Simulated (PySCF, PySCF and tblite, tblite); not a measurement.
**C6H6BrN: conformers and averaged spectra**

Aim: find the conformers of C6H6BrN (`Nc1cccc(Br)c1`), weigh them, and average their properties.

Computed with tblite 0.8.0 (tight binding) and PySCF 2.14.0 (DFT, with response routines of our own); each step states its level. Atoms count from 0 throughout.

## Step 1: The starting structure

14 atoms, charge 0, multiplicity 1; geometry from: MMFF94s geometry.

Bonds of the start (Å): C1–C2 1.39, C1–C7 1.41, C2–C3 1.39, C2–H10 1.10, C3–C4 1.40, C3–H11 1.08, C4–C5 1.39, C4–H12 1.08, C5–Br6 1.89, C5–C7 1.38, C7–H13 1.09, N0–C1 1.37, N0–H8 1.01, N0–H9 1.02.

## Step 2: GFN2-xTB relaxation, conformer 1

Job settings and geometry (Å):

```
{"job": {"xc": "GFN2-xTB", "basis": "xTB", "kind": "relax"}, "charge": 0, "multiplicity": 1}
N     -2.233900    -0.628300     0.013300
C     -0.922900    -0.223800     0.007200
C     -0.573700     1.122000    -0.071100
C      0.752900     1.541300    -0.105500
C      1.771000     0.583600    -0.028900
C      1.438900    -0.766400     0.040000
Br     2.821700    -2.057200     0.113000
C      0.114900    -1.169200     0.069400
H     -2.482900    -1.602500     0.128800
H     -2.988600     0.059500     0.031600
H     -1.367700     1.877100    -0.130600
H      0.993100     2.587800    -0.162700
H      2.804700     0.907700    -0.044800
H     -0.128200    -2.232100     0.118100
```

Run with:

```bash
OMP_NUM_THREADS=1 python ens_run.py task.json out
```

One launch serves the whole session.

Standard output:

```text
step      E/eV     max force
  0    -623.07732    1.174
  1    -623.10957    0.418
  2    -623.11806    0.252
  3    -623.12297    0.145
  4    -623.12404    0.115
  5    -623.12556    0.070
  6    -623.12616    0.065
  7    -623.12674    0.088
  8    -623.12735    0.089
  9    -623.12813    0.080
 10    -623.12894    0.095
 11    -623.12995    0.109
 12    -623.13137    0.139
 13    -623.13305    0.166
 14    -623.13485    0.121
 15    -623.13599    0.076
 16    -623.13655    0.068
 17    -623.13697    0.058
 18    -623.13739    0.046
 19    -623.13763    0.027
 20    -623.13763    0.027
 21    -623.13768    0.024
 22    -623.13783    0.021
 23    -623.13789    0.026
 24    -623.13802    0.024
 25    -623.13813    0.036
 26    -623.13827    0.039
 27    -623.13836    0.033
 28    -623.13845    0.023
 29    -623.13854    0.027
 30    -623.13865    0.027
 31    -623.13872    0.023
 32    -623.13876    0.014
 33    -623.13878    0.014
 34    -623.13882    0.016
 35    -623.13885    0.017
 36    -623.13888    0.011
 37    -623.13889    0.008
 38    -623.13890    0.008
 39    -623.13891    0.011
 40    -623.13892    0.007
 41    -623.13892    0.004
```

Gain 0.062 eV; displacement 0.05 Å root mean square.

## Step 3: DFT optimisation, start 1: PBE0-D3(BJ)/def2-SVP

Job settings and geometry (Å):

```
{"job": {"kind": "geom", "xc": "PBE0", "basis": "def2-SVP", "d3": "d3bj", "grid": 1, "maxiter": 40}, "charge": 0, "multiplicity": 1}
N     -2.230031    -0.631478    -0.095138
C     -0.919483    -0.227134    -0.026420
C     -0.583511     1.127824    -0.092273
C      0.738578     1.523105    -0.094853
C      1.760986     0.590113    -0.029733
C      1.419824    -0.748731     0.038319
Br     2.804525    -2.059741     0.139828
C      0.106541    -1.171645     0.042647
H     -2.439625    -1.568816     0.204445
H     -2.933717     0.056502     0.113706
H     -1.371862     1.864442    -0.143241
H      0.983123     2.573355    -0.144979
H      2.794923     0.895303    -0.030863
H     -0.130948    -2.223572     0.096389
```

Standard output:

```text
step      E/eV     max force
  0    -77825.23817   0.7233
  1    -77825.27009   0.1176
  2    -77825.27079   0.0215
```

Run time: 60 s. Hardware: 1 thread of Arm Neoverse N1, shared host; peak memory 0.62 GiB.

Relaxing gained 0.033 eV and moved the atoms by 0.02 Å on average (rms).

## Step 4: Shieldings, conformer 1: WP04/pcSseg-1 in chloroform

Job settings and geometry (Å):

```
{"job": {"xc": "WP04", "basis": "pcSseg-1", "solvent": "chloroform", "kind": "nmr", "pop": true}, "charge": 0, "multiplicity": 1}
N     -2.243760    -0.636757    -0.097561
C     -0.929696    -0.231469    -0.041666
C     -0.588815     1.131682    -0.104617
C      0.743529     1.525652    -0.093745
C      1.777674     0.592741    -0.021465
C      1.431203    -0.755302     0.040378
Br     2.799887    -2.057513     0.139896
C      0.107066    -1.178602     0.031380
H     -2.453829    -1.569397     0.230302
H     -2.946782     0.050066     0.138015
H     -1.381575     1.881822    -0.165962
H      0.986342     2.590215    -0.142573
H      2.823366     0.900843    -0.012327
H     -0.125288    -2.244456     0.077780
```

Standard output:

```text
coarse grid: 58368 points
cycle   1  E = -2880.4176687962  dE =  2.171e-02  |g| = 7.395e-01  |ddm| = 4.043e+00
cycle   2  E = -2880.3803057179  dE =  3.736e-02  |g| = 7.589e-01  |ddm| = 1.331e+00
cycle   3  E = -2880.5145393861  dE = -1.342e-01  |g| = 1.396e-01  |ddm| = 7.302e-01
cycle   4  E = -2880.5171553135  dE = -2.616e-03  |g| = 9.092e-02  |ddm| = 2.079e-01
cycle   5  E = -2880.5192568914  dE = -2.102e-03  |g| = 2.022e-02  |ddm| = 1.006e-01
cycle   6  E = -2880.5193472574  dE = -9.037e-05  |g| = 3.978e-03  |ddm| = 2.250e-02
cycle   7  E = -2880.5193490117  dE = -1.754e-06  |g| = 2.121e-03  |ddm| = 5.087e-03
final grid: 123552 points
cycle   8  E = -2880.5192858882  dE =  2.924e-06  |g| = 3.956e-03  |ddm| = 6.666e-03
cycle   9  E = -2880.5192737963  dE =  1.209e-05  |g| = 7.694e-03  |ddm| = 1.054e-02
cycle  10  E = -2880.5192900143  dE = -1.622e-05  |g| = 6.123e-04  |ddm| = 7.029e-03
cycle  11  E = -2880.5192900957  dE = -8.134e-08  |g| = 6.901e-05  |ddm| = 5.816e-04
cycle  12  E = -2880.5192900967  dE = -1.069e-09  |g| = 1.189e-05  |ddm| = 7.701e-05
cycle  13  E = -2880.5192900968  dE = -3.274e-11  |g| = 6.533e-06  |ddm| = 1.777e-05
converged SCF energy = -2880.5192900968

GIAO shielding tensors (ppm)
atom      isotropic    diamagn.    paramagn.     s11        s22        s33       span
  0 N      175.323     318.280    -142.957    139.050    156.073    230.845     91.794
  1 C       18.206     253.695    -235.489    -68.567    -10.817    134.001    202.568
  2 C       55.614     254.208    -198.594    -31.937     45.874    152.904    184.841
  3 C       36.950     254.484    -217.534    -72.216     25.355    157.712    229.928
  4 C       47.082     250.347    -203.265    -48.525     48.239    141.531    190.056
  5 C       26.883     255.800    -228.917    -67.005     42.314    105.339    172.344
  6 Br    1932.606    3128.314   -1195.708   1409.526   1461.146   2927.147   1517.621
  7 C       51.243     251.449    -200.206    -30.749     53.744    130.735    161.484
  8 H       27.863      30.667      -2.804     21.023     27.264     35.302     14.279
  9 H       27.862      30.454      -2.593     21.157     26.557     35.871     14.715
 10 H       25.210      31.834      -6.624     21.590     25.549     28.491      6.900
 11 H       24.619      29.719      -5.100     21.454     25.300     27.102      5.648
 12 H       24.978      30.196      -5.219     20.564     24.176     30.192      9.628
 13 H       25.046      31.738      -6.692     19.821     23.481     31.835     12.014
```

It took 44 s on 1 thread of Arm Neoverse N1, shared host; peak memory 1.1 GiB.

This run: HOMO -7.28 eV, LUMO -2.46 eV; dipole 3.76 D.

## Step 5: Single-point energy, conformer 1: B3LYP/def2-TZVP in chloroform

The job, as its differences from that of step 4:

```diff
@@ -1,2 +1,2 @@
-{"job": {"xc": "WP04", "basis": "pcSseg-1", "solvent": "chloroform", "kind": "nmr", "pop": true}, "charge": 0, "multiplicity": 1}
+{"job": {"xc": "B3LYP", "basis": "def2-TZVP", "solvent": "chloroform", "kind": "sp"}, "charge": 0, "multiplicity": 1}
 N     -2.243760    -0.636757    -0.097561
```

Standard output:

```text
coarse grid: 58368 points
cycle   1  E = -2861.2485035892  dE =  2.193e-01  |g| = 5.472e-01  |ddm| = 3.716e+00
cycle   2  E = -2861.2257133804  dE =  2.279e-02  |g| = 6.026e-01  |ddm| = 8.760e-01
cycle   3  E = -2861.3038680003  dE = -7.815e-02  |g| = 8.697e-02  |ddm| = 5.121e-01
cycle   4  E = -2861.3052868182  dE = -1.419e-03  |g| = 4.781e-02  |ddm| = 1.208e-01
cycle   5  E = -2861.3058706584  dE = -5.838e-04  |g| = 1.104e-02  |ddm| = 4.430e-02
cycle   6  E = -2861.3059018233  dE = -3.116e-05  |g| = 3.353e-03  |ddm| = 1.627e-02
cycle   7  E = -2861.3059041754  dE = -2.352e-06  |g| = 7.835e-04  |ddm| = 3.244e-03
final grid: 123552 points
cycle   8  E = -2861.3058640345  dE =  2.923e-07  |g| = 1.428e-03  |ddm| = 8.553e-03
cycle   9  E = -2861.3058625916  dE =  1.443e-06  |g| = 2.705e-03  |ddm| = 3.134e-03
cycle  10  E = -2861.3058645858  dE = -1.994e-06  |g| = 1.205e-04  |ddm| = 2.050e-03
cycle  11  E = -2861.3058645886  dE = -2.752e-09  |g| = 2.110e-05  |ddm| = 1.268e-04
cycle  12  E = -2861.3058645887  dE = -8.822e-11  |g| = 9.651e-06  |ddm| = 3.231e-05
converged SCF energy = -2861.3058645887
```

Wall time 43 s (1 thread of Arm Neoverse N1, shared host); peak memory 1.3 GiB.

In short: HOMO -5.87 eV, LUMO -0.59 eV; dipole 3.96 D.

## Step 6: Couplings, conformer 1: B3LYP/pcSseg-1+pcJ-1

The job, as its differences from that of step 5:

```diff
@@ -1,2 +1,2 @@
-{"job": {"xc": "B3LYP", "basis": "def2-TZVP", "solvent": "chloroform", "kind": "sp"}, "charge": 0, "multiplicity": 1}
+{"job": {"xc": "B3LYP", "basis": {"default": "pcSseg-1", "H": "pcJ-1"}, "nuclei": ["H", "F", "P", "Si", "B"], "kind": "j"}, "charge": 0, "multiplicity": 1}
 N     -2.243760    -0.636757    -0.097561
```

Standard output:

```text
coarse grid: 58368 points
cycle   1  E = -2860.8382442588  dE =  8.780e-02  |g| = 8.457e-01  |ddm| = 3.839e+00
cycle   2  E = -2860.8183823193  dE =  1.986e-02  |g| = 6.733e-01  |ddm| = 9.109e-01
cycle   3  E = -2860.8899150157  dE = -7.153e-02  |g| = 1.982e-01  |ddm| = 6.733e-01
cycle   4  E = -2860.8988162794  dE = -8.901e-03  |g| = 7.572e-02  |ddm| = 2.620e-01
cycle   5  E = -2860.9002936538  dE = -1.477e-03  |g| = 1.811e-02  |ddm| = 8.784e-02
cycle   6  E = -2860.9003834357  dE = -8.978e-05  |g| = 2.919e-03  |ddm| = 2.339e-02
cycle   7  E = -2860.9003847948  dE = -1.359e-06  |g| = 1.924e-03  |ddm| = 4.605e-03
final grid: 123552 points
cycle   8  E = -2860.9003339402  dE =  2.902e-06  |g| = 3.808e-03  |ddm| = 5.851e-03
cycle   9  E = -2860.9003210155  dE =  1.292e-05  |g| = 7.842e-03  |ddm| = 1.137e-02
cycle  10  E = -2860.9003377954  dE = -1.678e-05  |g| = 3.822e-04  |ddm| = 7.798e-03
cycle  11  E = -2860.9003378275  dE = -3.209e-08  |g| = 4.219e-05  |ddm| = 2.867e-04
cycle  12  E = -2860.9003378278  dE = -3.311e-10  |g| = 1.418e-05  |ddm| = 4.773e-05
converged SCF energy = -2860.9003378278

Indirect spin-spin couplings (Hz)
  i      j    bonds     total        FC       PSO       DSO        SD
  8 H    9 H    2      0.110    -0.239     5.561    -5.211         -
  8 H   10 H    4     -0.302     0.016     1.755    -2.073         -
  8 H   11 H    5      0.301     0.517     1.279    -1.495         -
  8 H   12 H    6     -0.209     0.005     1.035    -1.248         -
  8 H   13 H    4      0.222    -0.250    -1.495     1.967         -
  9 H   12 H    6     -0.211    -0.034     1.021    -1.199         -
  9 H   13 H    4     -0.169     0.043     1.709    -1.921         -
 10 H   11 H    3      9.018     9.190     0.056    -0.228         -
 10 H   12 H    4      0.531     0.727     1.426    -1.622         -
 10 H   13 H    4      2.178     2.384     1.553    -1.759         -
 11 H   12 H    3      9.120     9.120     0.142    -0.142         -
 12 H   13 H    4      1.455     1.824     1.491    -1.860         -
```

Wall time 52 s (1 thread of Arm Neoverse N1, shared host); peak memory 1.1 GiB.

Key values: HOMO -5.92 eV, LUMO -0.54 eV; dipole 3.11 D.

## Step 7: The ensemble: properties at WP04/pcSseg-1 in chloroform

Job settings and geometry (Å):

```
{"job": {"study": "conf", "smiles": "Nc1cccc(Br)c1", "search": {"seed": 4243, "n_embed": 90, "ff_keep": 14, "window": 3.0, "nmax": 8, "temps": [180, 230, 298.15, 330, 400], "t_ref": 298.15, "order": 0.001, "geom": true}, "level": {"nmr": {"xc": "WP04", "basis": "pcSseg-1", "solvent": "chloroform"}, "sp": {"xc": "B3LYP", "basis": "def2-TZVP", "solvent": "chloroform"}, "j": {"xc": "B3LYP", "basis": {"default": "pcSseg-1", "H": "pcJ-1"}, "nuclei": ["H", "F", "P", "Si", "B"], "top": 4}}, "kind": "conf"}, "charge": 0, "multiplicity": 1}
N     -2.243760    -0.636757    -0.097561
C     -0.929696    -0.231469    -0.041666
C     -0.588815     1.131682    -0.104617
C      0.743529     1.525652    -0.093745
C      1.777674     0.592741    -0.021465
C      1.431203    -0.755302     0.040378
Br     2.799887    -2.057513     0.139896
C      0.107066    -1.178602     0.031380
H     -2.453829    -1.569397     0.230302
H     -2.946782     0.050066     0.138015
H     -1.381575     1.881822    -0.165962
H      0.986342     2.590215    -0.142573
H      2.823366     0.900843    -0.012327
H     -0.125288    -2.244456     0.077780
```

Standard output:

```text
conformer  sym    E(xTB)   E(DFT)   G(298.15 K)  weight  dipole/D
    1     C1      0.000    0.000    0.000   1.0000    3.962

mean shielding (ppm) by class
class atoms           180 K      230 K   298.15 K      330 K      400 K
  0 N  0            175.323    175.323    175.323    175.323    175.323
  1 C  1             18.206     18.206     18.206     18.206     18.206
  2 C  2             55.614     55.614     55.614     55.614     55.614
  3 C  3              36.95      36.95      36.95      36.95      36.95
  4 C  4             47.082     47.082     47.082     47.082     47.082
  5 C  5             26.883     26.883     26.883     26.883     26.883
  6 Br 6           1932.606   1932.606   1932.606   1932.606   1932.606
  7 C  7             51.243     51.243     51.243     51.243     51.243
  8 H  8,9           27.862     27.862     27.862     27.862     27.862
  9 H  10             25.21      25.21      25.21      25.21      25.21
 10 H  11            24.619     24.619     24.619     24.619     24.619
 11 H  12            24.978     24.978     24.978     24.978     24.978
 12 H  13            25.046     25.046     25.046     25.046     25.046
```

Run time: 2.4 min. Hardware: 1 thread of Arm Neoverse N1, shared host. This counts the runs that the step sums up.

The search (ETKDG and KDG, MMFF94s, GFN2-xTB) embedded 90 structures, kept 1 distinct ones after the force field and 1 after xTB; 1 was carried on (window 3.0 kcal/mol at the search's own energies). Energies: B3LYP/def2-TZVP in chloroform with D3(BJ).

Conformer by conformer (298 K):

```csv
no.,group,mirror pair,ΔE xTB,ΔE DFT,ΔG,weight (%),μ (D),H8–N0–C1–C2 (°),"A, B, C (GHz)"
1,C1,no,0.00,0.00,0.00,100.0,3.96,-162,"3.31, 0.77, 0.62"
```

Energies in kcal/mol. ΔG holds xTB vibrations and rotation, symmetry numbers and mirror pairs.

Shifts against references run at the same level (¹⁵N NH3 249.6, ¹H TMS 31.55, ¹³C TMS 173.1 ppm of shielding), by class of atoms, at 298 K:

```csv
atoms,environment,average,measured
C1,aromatic carbon bearing nitrogen,154.9,–
C5,aromatic carbon bearing bromine,146.2,123.3
C3,aromatic CH,136.2,–
C4,aromatic CH,126.0,–
C7,aromatic CH,121.9,–
C2,aromatic CH,117.5,–
H11,hydrogen on an aromatic CH,6.93,–
H12,hydrogen on an aromatic CH,6.57,–
H13,hydrogen on an aromatic CH,6.50,–
H10,hydrogen on an aromatic CH,6.34,–
"H8, H9",hydrogen on an aniline-type nitrogen,3.69,–
N0,aniline-type nitrogen,74.3,–
Br6,bromine bonded to C,1933 (σ),–
```

Measured: solution, CDCl3; Viesser, Ducati, Tormena, Autschbach, PCCP 2018 (ESI).

Couplings (Hz, B3LYP/pcSseg-1+pcJ-1; one pair named for each class, the eight largest averages at most for each number of bonds), from conformers that hold 100 % of the weight:

```csv
pair,bonds,average
H11–H12,3,9.1
H10–H11,3,9.0
H10–H13,4,2.2
H12–H13,4,1.5
H10–H12,4,0.5
```

Effective distances for nuclear Overhauser effects, ⟨r⁻⁶⟩^(−1/6) as a mean over all pairs of two classes, so longer than the nearest pair where a class holds remote atoms (Å): H10···H11 2.47; H11···H12 2.50; H8···H10 2.69; H8···H13 2.69.

## Step 8: Shieldings, conformer 1: PBE0/pcSseg-1 in dichloromethane

The job, as its differences from that of step 6:

```diff
@@ -1,2 +1,2 @@
-{"job": {"xc": "B3LYP", "basis": {"default": "pcSseg-1", "H": "pcJ-1"}, "nuclei": ["H", "F", "P", "Si", "B"], "kind": "j"}, "charge": 0, "multiplicity": 1}
+{"job": {"xc": "PBE0", "basis": "pcSseg-1", "solvent": "dichloromethane", "scf": {"level_shift": 0.2}, "kind": "nmr", "pop": false}, "charge": 0, "multiplicity": 1}
 N     -2.243760    -0.636757    -0.097561
```

Standard output:

```text
final grid: 123552 points
cycle   1  E = -2860.1709788243  dE =  1.523e-01  |g| = 7.447e-01  |ddm| = 3.871e+00
cycle   2  E = -2860.2031915328  dE = -3.221e-02  |g| = 3.886e-01  |ddm| = 5.939e-01
cycle   3  E = -2860.2239557170  dE = -2.076e-02  |g| = 5.779e-02  |ddm| = 2.928e-01
cycle   4  E = -2860.2246791074  dE = -7.234e-04  |g| = 1.378e-02  |ddm| = 6.452e-02
cycle   5  E = -2860.2247306913  dE = -5.158e-05  |g| = 5.067e-03  |ddm| = 2.335e-02
cycle   6  E = -2860.2247387906  dE = -8.099e-06  |g| = 1.206e-03  |ddm| = 9.022e-03
cycle   7  E = -2860.2247394853  dE = -6.947e-07  |g| = 4.924e-04  |ddm| = 3.236e-03
cycle   8  E = -2860.2247395881  dE = -1.028e-07  |g| = 1.288e-04  |ddm| = 1.249e-03
cycle   9  E = -2860.2247396008  dE = -1.267e-08  |g| = 5.733e-05  |ddm| = 4.862e-04
cycle  10  E = -2860.2247396029  dE = -2.125e-09  |g| = 1.939e-05  |ddm| = 1.761e-04
cycle  11  E = -2860.2247396032  dE = -3.356e-10  |g| = 8.752e-06  |ddm| = 7.019e-05
level shift removed, Fock matrix diagonalised once more
converged SCF energy = -2860.2247396032

GIAO shielding tensors (ppm)
atom      isotropic    diamagn.    paramagn.     s11        s22        s33       span
  0 N      187.362     317.657    -130.296    149.588    167.091    245.406     95.818
  1 C       30.352     252.194    -221.842    -56.123     -0.834    148.014    204.138
  2 C       68.068     252.524    -184.456    -18.488     57.390    165.303    183.791
  3 C       47.897     253.534    -205.637    -61.099     34.044    170.747    231.846
  4 C       60.371     248.826    -188.455    -33.855     61.131    153.837    187.692
  5 C       42.669     255.458    -212.789    -55.766     63.391    120.382    176.149
  6 Br    2056.815    3121.413   -1064.598   1573.183   1660.356   2936.904   1363.721
  7 C       64.094     249.014    -184.920    -15.851     66.501    141.631    157.482
  8 H       27.501      30.486      -2.985     20.456     26.577     35.471     15.014
  9 H       27.497      30.350      -2.853     20.614     25.818     36.060     15.446
 10 H       24.544      30.971      -6.426     20.843     25.175     27.616      6.773
 11 H       23.936      29.171      -5.236     20.645     24.928     26.234      5.589
 12 H       24.425      29.789      -5.365     19.853     23.957     29.464      9.611
 13 H       24.389      30.684      -6.295     18.969     23.091     31.107     12.138
```

It took 41 s on 1 thread of Arm Neoverse N1, shared host; peak memory 1.3 GiB.

In short: HOMO -6.13 eV, LUMO -0.44 eV; dipole 4.06 D.

## Step 9: Averages: properties at PBE0/pcSseg-1 in dichloromethane

Job settings and geometry (Å):

```
{"job": {"study": "conf", "smiles": "Nc1cccc(Br)c1", "search": {"seed": 4243, "n_embed": 90, "ff_keep": 14, "window": 3.0, "nmax": 8, "temps": [180, 230, 298.15, 330, 400], "t_ref": 298.15, "order": 0.001, "geom": true}, "level": {"nmr": {"xc": "PBE0", "basis": "pcSseg-1", "solvent": "dichloromethane", "scf": {"level_shift": 0.2}}, "change": "PBE0/pcSseg-1; solvent dichloromethane; level_shift 0.2", "top": 4}, "kind": "conf"}, "charge": 0, "multiplicity": 1}
N     -2.243760    -0.636757    -0.097561
C     -0.929696    -0.231469    -0.041666
C     -0.588815     1.131682    -0.104617
C      0.743529     1.525652    -0.093745
C      1.777674     0.592741    -0.021465
C      1.431203    -0.755302     0.040378
Br     2.799887    -2.057513     0.139896
C      0.107066    -1.178602     0.031380
H     -2.453829    -1.569397     0.230302
H     -2.946782     0.050066     0.138015
H     -1.381575     1.881822    -0.165962
H      0.986342     2.590215    -0.142573
H      2.823366     0.900843    -0.012327
H     -0.125288    -2.244456     0.077780
```

Standard output:

```text
conformer  sym    E(xTB)   E(DFT)   G(298.15 K)  weight  dipole/D
    1     C1      0.000    0.000    0.000   1.0000    4.062

mean shielding (ppm) by class
class atoms           180 K      230 K   298.15 K      330 K      400 K
  0 N  0            187.362    187.362    187.362    187.362    187.362
  1 C  1             30.352     30.352     30.352     30.352     30.352
  2 C  2             68.068     68.068     68.068     68.068     68.068
  3 C  3             47.897     47.897     47.897     47.897     47.897
  4 C  4             60.371     60.371     60.371     60.371     60.371
  5 C  5             42.669     42.669     42.669     42.669     42.669
  6 Br 6           2056.814   2056.814   2056.814   2056.814   2056.814
  7 C  7             64.094     64.094     64.094     64.094     64.094
  8 H  8,9           27.499     27.499     27.499     27.499     27.499
  9 H  10            24.544     24.544     24.544     24.544     24.544
 10 H  11            23.936     23.936     23.936     23.936     23.936
 11 H  12            24.424     24.424     24.424     24.424     24.424
 12 H  13            24.389     24.389     24.389     24.389     24.389
```

Wall time 41 s (1 thread of Arm Neoverse N1, shared host). This counts the runs that the step sums up.

Against the first level, at 298 K (shieldings, ppm; largest changes first):

```csv
atoms,WP04/pcSseg-1 in chloroform,PBE0/pcSseg-1 in dichloromethane,change
Br6,1933,2057,+124
C5,26.9,42.7,+15.8
C4,47.1,60.4,+13.3
C7,51.2,64.1,+12.9
C2,55.6,68.1,+12.5
C1,18.2,30.4,+12.1
N0,175.3,187.4,+12.0
C3,37.0,47.9,+10.9
H11,24.62,23.94,-0.68
H10,25.21,24.54,-0.67
```

Weights: from B3LYP/def2-TZVP in chloroform energies 1: 100 %; from PBE0/pcSseg-1 in dichloromethane energies 1: 100 % (with a dispersion term where the level has one and the same thermal terms, so they don't follow from the SCF energies alone). Times: 2.4 min and 41 s.

## Step 10: Summary of results

| quantity | value |
| --- | --- |
| conformers | 1; the first in weight is no. 1 (C1), 100 % at 298 K |
| root-mean-square dipole | 3.96 D |
| averaged ¹³C shifts (WP04/pcSseg-1 in chloroform) | 154.9, 146.2, 136.2, 126.0, 121.9, 117.5 ppm |
| averaged ¹H shifts (WP04/pcSseg-1 in chloroform) | 6.93, 6.57, 6.50, 6.34, 3.69 ppm |

What this shows: The search found one conformer in the window, so the averages are its own values. Against 1 measured ¹³C shift the average misses by 23.0 ppm. Spin-orbit coupling is left out, which matters for shifts of atoms bonded to Br. Vibration is missing from the shifts, so part of that gap is not the functional's. Protons on O, N, S or Se exchange and bind to solvent, so their values hold for the lone molecule only. Spin-orbit coupling is left out, which matters at and beside the heavy atoms. Between WP04/pcSseg-1 in chloroform and PBE0/pcSseg-1 in dichloromethane, Br6 changes most, by 124 ppm of raw shielding.
